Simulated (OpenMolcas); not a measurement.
# Tc⁵⁺ among point charges: CASSCF and CASPT2 levels and susceptibility

Aim: the splitting of the states of Tc⁵⁺ in the field of 6 point charges, its lowest levels with spin-orbit coupling and its magnetic susceptibility.

Program: OpenMolcas 26.06. Level of theory: state-averaged CASSCF and CASPT2, spin-orbit coupling by RASSI with atomic mean-field integrals. These are calculated values, not measurements, unless marked.

## 1. The atom as given

| Item | Value |
| --- | --- |
| Species | Tc⁵⁺ (technetium, Z = 43, 38 electrons) |
| Basis | ANO-RCC-VDZP [6s5p3d1f], 43 functions |
| Scalar Hamiltonian | DKH2, point nucleus |
| Inactive shells | 1s 2s 2p 3s 3p 3d 4s 4p |
| Active space | 2 electrons in 5 orbitals (4d) |
| Some configurations of this space | 4d2 |
| Orbitals | optimised for each spin and parity, averaged over all roots |

The outer shells:

4d2
```
4d [↑ ][↑ ][  ][  ][  ]
```

The ion sits among 6 point charges of -1.7 e arranged as an octahedron (Oh), 2.45 Å from the ion.

Each step is its own input file, run in one work folder so that later steps find the files of earlier ones. Labels, J, g values, rates, χT and fits are worked out afterwards by a script from the matrices that RASSI stores. The input lists half of the charges; inversion (Group=XYZ) makes the rest.

## 2. One- and two-electron integrals

Input file a.inp:

```
&GATEWAY
Coord
1

Tc 0.0 0.0 0.0
Basis=ANO-RCC-VDZP
Group=XYZ
NoMove
AngMom=0.0 0.0 0.0
AMFI
XField
3 Angstrom 0
2.450000 0.000000 0.000000 -1.700000
0.000000 2.450000 0.000000 -1.700000
0.000000 0.000000 2.450000 -1.700000
&SEWARD
```

The run is started by

```
$ OMP_NUM_THREADS=1 MOLCAS_MEM=1689 MOLCAS_PROJECT=a pymolcas a.inp > a.log
```

Standard output:

```text
Basis set label: TC.ANO-RCC...6S5P3D1F.

      Electronic valence basis set:
      ------------------
      Associated Effective Charge  43.000000 au
      Associated Actual Charge     43.000000 au
      Nuclear Model: Point charge

      Shell  nPrim  nBasis  Cartesian Spherical Contaminant
         s      21       6        X
         p      18       5        X
         d      13       3                 X
         f       6       1                 X
                  Relativistic Douglas-Kroll-Hess integrals:
                    - DKH order of Hamiltonian: 2
                    - DKH order of Properties : 0
                  Atomic mean-field integrals
```

## 3. Reference wave functions, triplets of even parity, 10 roots

Input file a.inp:

```
&RASSCF
FileOrb=start.orb
Symmetry=1
Spin=3
nActEl=2 0 0
Inactive=9 9
Ras2=5 0
CIRoot=10 10 1
SDav=10
CIMx=300
Iter=120 100
PrWF=0.3
OrbListing=Nothing
MaxOrb=0
>>> COPY $Project.JobIph JOB001
```

start.orb holds the contracted functions of the basis, ordered by shell, or the orbitals of the step before.

Standard output (excerpt; [...] marks lines left out):

```text
[...]
      Number of active orbitals                  5
[...]
      Spin quantum number                      1.0
[...]
      Active orbitals                            5   0
[...]
      Number of CSFs                            10
      Number of root(s) required                10
[...]
      Convergence after  7 iterations
[...]
      Natural orbitals and occupation numbers for root  1
      sym 1:  -0.000000   0.955910   0.044090   0.955910   0.044090
      Natural orbitals and occupation numbers for root  2
      sym 1:   0.955069   0.955069   0.000000   0.044931   0.044931
      Natural orbitals and occupation numbers for root  3
      sym 1:   0.851397   0.148603  -0.000000   0.851397   0.148603
::    RASSCF root number  1 Total energy:  -4288.10103316
::    RASSCF root number  2 Total energy:  -4288.10103316
::    RASSCF root number  3 Total energy:  -4288.10103316
[...]
::    RASSCF root number  7 Total energy:  -4288.08007033
::    RASSCF root number  8 Total energy:  -4288.02935401
::    RASSCF root number  9 Total energy:  -4288.02935401
::    RASSCF root number 10 Total energy:  -4288.02935401
```

## 4. CASSCF: singlets of even parity, 15 roots

Input file a.inp:

```
&RASSCF
FileOrb=start.orb
Symmetry=1
Spin=1
nActEl=2 0 0
Inactive=9 9
Ras2=5 0
CIRoot=15 15 1
SDav=15
CIMx=300
Iter=120 100
PrWF=0.3
OrbListing=Nothing
MaxOrb=0
>>> COPY $Project.JobIph JOB002
```

Standard output (excerpt; [...] marks lines left out):

```text
[...]
      Number of active orbitals                  5
[...]
      Spin quantum number                      0.0
[...]
      Active orbitals                            5   0
[...]
      Number of CSFs                            15
      Number of root(s) required                15
[...]
      Convergence after  6 iterations
[...]
      Natural orbitals and occupation numbers for root  1
      sym 1:   0.759885   0.006681   0.216149   0.615750   0.401536
      Natural orbitals and occupation numbers for root  2
      sym 1:   0.789536   0.014538   0.172892   0.422449   0.600585
      Natural orbitals and occupation numbers for root  3
      sym 1:   0.664620   0.000339   0.294751   0.339878   0.700412
::    RASSCF root number  1 Total energy:  -4288.04131871
::    RASSCF root number  2 Total energy:  -4288.04131871
::    RASSCF root number  3 Total energy:  -4288.04131871
[...]
::    RASSCF root number 12 Total energy:  -4288.00406979
::    RASSCF root number 13 Total energy:  -4288.00265457
::    RASSCF root number 14 Total energy:  -4288.00265457
::    RASSCF root number 15 Total energy:  -4287.87701289
```

## 5. State interaction with spin-orbit coupling

Input file a.inp:

```
&RASSI
NrOfJobIphs=2 10 15
1 2 3 4 5 6 7 8 9 10
1 2 3 4 5 6 7 8 9 10 11 12 13 14 15
IphNames
JOB001
JOB002
EJob
SpinOrbit
DIPRint=1.0
SOCoupling=1000.0
Subsets=2
Property=9
'ANGMOM' 1 'ANGMOM' 2 'ANGMOM' 3 'MLTPL  1' 1 'MLTPL  1' 2 'MLTPL  1' 3
'AMFI' 1 'AMFI' 2 'AMFI' 3
SOProperty=3
'ANGMOM' 1 'ANGMOM' 2 'ANGMOM' 3
```

The run is started by

```
$ OMP_NUM_THREADS=1 MOLCAS_MEM=1689 MOLCAS_PROJECT=a pymolcas a.inp > a.log
```

Standard output (excerpt; [...] marks lines left out):

```text
SPIN-FREE ENERGIES:
  (Shifted by EMIN (a.u.) =      -4288.1010331626)
 SF State       Relative EMIN(au)   Rel lowest level(eV)    D:o, cm**(-1)      L_eff
     1             0.0000000000        0.0000000000              0.0000         3.0
     2             0.0000000000        0.0000000000              0.0000         3.0
     3             0.0000000000        0.0000000000              0.0000         3.0
     4             0.0094800224        0.2579645498           2080.6244         3.0
     5             0.0094800224        0.2579645498           2080.6244         3.0
     6             0.0094800224        0.2579645498           2080.6244         3.0
     7             0.0209628354        0.5704278100           4600.8106         3.0
    11             0.0597144553        1.6249131069          13105.8081         2.1
    12             0.0597144553        1.6249131069          13105.8081         2.1
    13             0.0597144553        1.6249131069          13105.8081         2.1
[...]
Eigenvalues of complex Hamiltonian:
   -----------------------------------
  (Shifted by EMIN (a.u.) =      -4288.1010331626)
 SO State       Relative EMIN(au)   Rel lowest level(eV)    D:o, cm**(-1)     J-value
     1            -0.0088398234        0.0000000001              0.0000         2.0
     2            -0.0088398234        0.0000000000              0.0000         1.2
     3            -0.0067794109        0.0560666795            452.2083         2.0
     4            -0.0067794109        0.0560666794            452.2083         1.5
     5            -0.0067794109        0.0560666795            452.2083         2.0
     6             0.0011616529        0.2721540335           2195.0703         2.4
     7             0.0011616529        0.2721540335           2195.0703         2.4
     8             0.0011616529        0.2721540336           2195.0703         2.8
     9             0.0062984538        0.4119335072           3322.4678         2.3
    10             0.0062984538        0.4119335071           3322.4678         2.3
    11             0.0062984538        0.4119335071           3322.4678         2.3
[...]
```

Time for these steps: 5.2 s (1 thread of Arm Neoverse V1, shared host).

States without spin-orbit coupling:

| state | degeneracy | E (cm-1) | free-ion L (%) |
| --- | --- | --- | --- |
| 3T1 | 3 | 0 | F (100) |
| 3T2 | 3 | 2081 | F (100) |
| 3A2 | 1 | 4601 | F (100) |
| 1T2 | 3 | 13106 | D (96) |
| 1E | 2 | 13865 | D (88) |
| 3T1 | 3 | 15732 | P (100) |
| 1T2 | 3 | 19781 | G (96) |
| 1T1 | 3 | 21003 | G (100) |
| 1A1 | 1 | 21281 | G (99) |
| 1E | 2 | 21592 | G (88) |
| 1A1 | 1 | 49167 | S (99) |

With spin-orbit coupling:

| E (cm-1) | Degeneracy | Label | 2S+1 |
| --- | --- | --- | --- |
| 0.0 | 2 | E | 3 |
| 452.2 | 3 | T2 | 3 |
| 2195 | 3 | T1 | 3 |
| 3322 | 3 | T2 | 3 |
| 3446 | 1 | A2 | 3 |
| 3586 | 1 | A1 | 3 |
| 4840 | 3 | T1 | 3 |
| 5134 | 2 | E | 3 |
| 7243 | 3 | T2 | 3 |
| 14607 | 3 | T2 | 1 |
| 15107 | 2 | E | 1 |
| 16302 | 1 | A1 | 3 |
| 17101 | 3 | T1 | 3 |
| 18899 | 3 | T2 | 3 |
| 19048 | 2 | E | 3 |
| 21842 | 3 | T2 | 1 |
| 23015 | 3 | T1 | 1 |
| 23293 | 1 | A1 | 1 |
| 23680 | 2 | E | 1 |
| 51333 | 1 | A1 | 1 |

Powder χT (cm³ K/mol): 0.00 at 2 K, 0.00 at 5 K, 0.01 at 10 K, 0.01 at 20 K, 0.03 at 50 K, 0.05 at 100 K, 0.08 at 150 K, 0.11 at 200 K, 0.14 at 250 K, 0.18 at 300 K.

A ligand-field fit to the states below 45000 cm-1 gives 10Dq = 2533 cm-1, B = 939 cm-1 and C = 3825 cm-1 (C/B = 4.07), with a deviation of 11 cm-1.

## 6. CASPT2: IPEA 0.25, imaginary shift 0.1 (closed shells correlated: 4s 4p)

Input file a.inp:

```
>>> COPY JOB001 $Project.JobIph
&CASPT2
Multistate=10 1 2 3 4 5 6 7 8 9 10
NoMult
Frozen=8 6
IPEA=0.25
Imaginary=0.1
MaxIter=60
WThr=0.0 0.3 0.05
PrWF=0.5
NoMix
>>> COPY JOB002 $Project.JobIph
&CASPT2
Multistate=15 1 2 3 4 5 6 7 8 9 10 11 12 13 14 15
NoMult
Frozen=8 6
IPEA=0.25
Imaginary=0.1
MaxIter=60
WThr=0.0 0.3 0.05
PrWF=0.5
NoMix
```

Standard output:

```text
Orbital specifications:
      -----------------------

      Symmetry species                           1   2
                                                ag  au
      Frozen orbitals                            8   6
      Inactive orbitals                          1   3
      Active orbitals                            5   0
      Secondary orbitals                         7  13
      Deleted orbitals                           0   0
      Number of basis functions                 21  22
Type of calculation                        SS-CASPT2
      Fock operator                              state-specific
      IPEA shift                                 0.25
      Real shift                                 0.00
      Imaginary shift                            0.10
      The input orbitals will be transformed to quasi-canonical
Reference energy:       -4288.1010331626
      E2 (Non-variational):      -0.1676570799
      Shift correction:          -0.0000736606
      E2 (Variational):          -0.1677307405
      Total energy:           -4288.2687639031
      Residual norm:              0.0000001102
      Reference weight:           0.96689
      Contributions to the CASPT2 correlation energy
      Active & Virtual Only:         -0.0030921066
      One Inactive Excited:          -0.0624604961
      Two Inactive Excited:          -0.1021044771
Reference energy:       -4288.1010331626
      E2 (Non-variational):      -0.1676662973
      Shift correction:          -0.0000736765
      E2 (Variational):          -0.1677399737
      Total energy:           -4288.2687731364
      Residual norm:              0.0000001105
      Reference weight:           0.96689
      Contributions to the CASPT2 correlation energy
      Active & Virtual Only:         -0.0030929519
      One Inactive Excited:          -0.0624662298
      Two Inactive Excited:          -0.1021071155
::    CASPT2 Root  1     Total energy:  -4288.26876390
::    CASPT2 Root  2     Total energy:  -4288.26877314
::    CASPT2 Root  3     Total energy:  -4288.26995532
::    CASPT2 Root  4     Total energy:  -4288.25991288
::    CASPT2 Root  5     Total energy:  -4288.26131700
::    CASPT2 Root  6     Total energy:  -4288.26083328
::    CASPT2 Root  7     Total energy:  -4288.24707466
::    CASPT2 Root  8     Total energy:  -4288.20781894
::    CASPT2 Root  9     Total energy:  -4288.20810508
::    CASPT2 Root 10     Total energy:  -4288.20809793
Orbital specifications:
      -----------------------

      Symmetry species                           1   2
                                                ag  au
      Frozen orbitals                            8   6
      Inactive orbitals                          1   3
      Active orbitals                            5   0
      Secondary orbitals                         7  13
      Deleted orbitals                           0   0
      Number of basis functions                 21  22
Type of calculation                        SS-CASPT2
      Fock operator                              state-specific
      IPEA shift                                 0.25
      Real shift                                 0.00
      Imaginary shift                            0.10
      The input orbitals will be transformed to quasi-canonical
Reference energy:       -4288.0413187074
      E2 (Non-variational):      -0.1786128036
      Shift correction:          -0.0001016367
      E2 (Variational):          -0.1787144403
      Total energy:           -4288.2200331477
      Residual norm:              0.0000001922
      Reference weight:           0.96266
      Contributions to the CASPT2 correlation energy
      Active & Virtual Only:         -0.0088625091
      One Inactive Excited:          -0.0619912594
      Two Inactive Excited:          -0.1077590351
Reference energy:       -4288.0413187074
      E2 (Non-variational):      -0.1784959963
      Shift correction:          -0.0001020154
      E2 (Variational):          -0.1785980118
      Total energy:           -4288.2199167192
      Residual norm:              0.0000001769
      Reference weight:           0.96269
      Contributions to the CASPT2 correlation energy
      Active & Virtual Only:         -0.0088486574
      One Inactive Excited:          -0.0619082937
      Two Inactive Excited:          -0.1077390453
::    CASPT2 Root  1     Total energy:  -4288.22003315
::    CASPT2 Root  2     Total energy:  -4288.21991672
::    CASPT2 Root  3     Total energy:  -4288.22027920
::    CASPT2 Root  4     Total energy:  -4288.21575538
::    CASPT2 Root  5     Total energy:  -4288.21577476
::    CASPT2 Root  6     Total energy:  -4288.18848673
::    CASPT2 Root  7     Total energy:  -4288.18857598
::    CASPT2 Root  8     Total energy:  -4288.18835947
::    CASPT2 Root  9     Total energy:  -4288.18229740
::    CASPT2 Root 10     Total energy:  -4288.18253085
::    CASPT2 Root 11     Total energy:  -4288.18294683
::    CASPT2 Root 12     Total energy:  -4288.18205724
::    CASPT2 Root 13     Total energy:  -4288.17923727
::    CASPT2 Root 14     Total energy:  -4288.17928404
::    CASPT2 Root 15     Total energy:  -4288.07299001
```

Time for this run: 1.8 s (1 thread of Arm Neoverse V1, shared host).

SS-CASPT2: lowest energy less the reference's lowest, -0.1681 hartree; reference weights 0.958 to 0.967.

States without spin-orbit coupling:

```
state  degeneracy  E (cm-1)  free-ion L (%)
  3T1           3         0         F (100)
  3T2           3      1860         F (100)
  3A2           1      4848         F (100)
  1T2           3     10774          D (96)
   1E           2     11720          D (88)
  3T1           3     13422         P (100)
  1T2           3     17709          G (96)
  1T1           3     19000         G (100)
  1A1           1     19118          G (99)
   1E           2     19732          G (88)
  1A1           1     43055          S (99)
```

With spin-orbit coupling:

```
E (cm-1)  Degeneracy  Label  2S+1
       0           2      E     3
     460           3     T2     3
    2210           3     T1     3
    3270           3     T2     3
    3290           1     A2     3
    3650           1     A1     3
    4730           3     T1     3
    5020           2      E     3
    7460           3     T2     3
   12390           3     T2     1
   13020           2      E     1
   14040           1     A1     3
   14860           3     T1     3
   16660           3     T2     3
   16850           2      E     3
   19850           3     T2     1
   21090           3     T1     1
   21210           1     A1     1
   21890           2      E     1
   45320           1     A1     1
```

Powder χT (cm³ K/mol): 0.00 at 2 K, 0.00 at 5 K, 0.01 at 10 K, 0.01 at 20 K, 0.03 at 50 K, 0.06 at 100 K, 0.09 at 150 K, 0.12 at 200 K, 0.15 at 250 K, 0.18 at 300 K.

A ligand-field fit to the states below 45000 cm-1 gives 10Dq = 2966 cm-1, B = 816 cm-1 and C = 3374 cm-1 (C/B = 4.14), with a deviation of 352 cm-1.

## 7. The methods side by side

A. CASSCF
B. SS-CASPT2, IPEA 0.25, imaginary shift 0.1 (closed shells correlated: 4s 4p)

| method | ground state | first state of that spin (cm-1) | first gap with spin-orbit (cm-1) | χT at 300 K |
| --- | --- | --- | --- | --- |
| A | 3T1 | 3T2 2081 | 452.2 | 0.18 |
| B | 3T1 | 3T2 1860 | 455.2 | 0.18 |

## 8. What came out

| quantity | value |
| --- | --- |
| method | SS-CASPT2, IPEA 0.25, imaginary shift 0.1 (closed shells correlated: 4s 4p) |
| spin-free ground state | 3T1, 3-fold in its orbital part |
| first state of the same spin within the active space | 3T2 at 1860 cm⁻¹ |
| lowest level | 2-fold E, g = 0.00, 0.00, 0.00 |
| next level | 455.2 cm⁻¹ |
| χT at 300 K | 0.18 cm³ K/mol |
| effective moment at 300 K | 1.20 μB |

Cost by method:

```
                                              method  time of its own steps  time with the reference
                                           A. CASSCF                  5.2 s                    5.2 s
B. SS-CASPT2, IPEA 0.25, imaginary shift 0.1, +4s 4p                  1.8 s                    6.9 s
```

Times are of one thread on a shared host.

**Reading.** The spin-free ground state (3T1) comes to 100 % from free-ion F terms and keeps the highest spin of the shell. χT at 300 K is 0.18, against 1.00 cm³ K/mol for the spin alone, so spin-orbit coupling lowers it. A ligand-field fit to the states below 45000 cm-1 gives 10Dq = 2966 cm-1, B = 816 cm-1 and C = 3374 cm-1 (C/B = 4.14), with a deviation of 352 cm-1. CASPT2 does not keep the components of a term degenerate, and the means are used. The field of point charges can differ much from that of real complexes. Point charges carry no covalency, so the field is a model and not that of real ligands.
